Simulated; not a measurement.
**Mg in [Ne] 3s2: an all-electron calculation**

Wanted: eigenvalues, radial structure and energy terms of neutral magnesium.

Program: a radial shooting solver on a logarithmic mesh, Libxc functionals. Level of theory: scalar-relativistic Kohn-Sham, r2SCAN, spin-polarised, spherical densities, finite nucleus. These are calculated values, not measurements, unless marked.

### Step 1. The system

| Quantity | Value |
| --- | --- |
| element | magnesium (Z = 12) |
| charge | 0 |
| electrons | 12 |
| configuration | [Ne] 3s2 |
| nuclear rms radius | 3.057 fm |

The outer shells:

Mg
```
[Ne] core
3s [↑↓]
```

### Step 2. The run

Settings of this run:

```text
Z 12
configuration [Ne] 3s2
relativity scalar-relativistic
functional r2scan,r2scan
spin polarised
nucleus finite rms 3.057 fm
c 137.035999084
```

On the command line:

```
$ python run_ks.py task.json out
```

This one command runs every case of the session in turn.

Q: Predict the outcome of this run.

**Answer**, as computed:

```
                        quantity                   value
                    total energy      -200.37071 hartree
exchange-correlation share of it                  8.21 %
                            −T/E                  1.0012
          highest occupied level           3s, -4.818 eV
    most extended occupied level  3s up, <r> = 3.18 bohr
 radius at density 0.001 e/bohr³               4.55 bohr
    maxima of the radial density                       3
         ionisation energy, NIST         7.646 (exp.) eV
```

3 principal shells are occupied and 3 maxima appear in the radial density. The top level binds by 4.818 eV, 63 % of the NIST ionisation energy of 7.646 eV; the potential of a semilocal functional falls off too fast, so its top eigenvalue is too shallow. 

**Sources of the measured values.**

NIST reports: ionisation energy of Mg 7.64624 eV.

The run behind this took 0.11 s of wall time on one thread (processor not recorded).
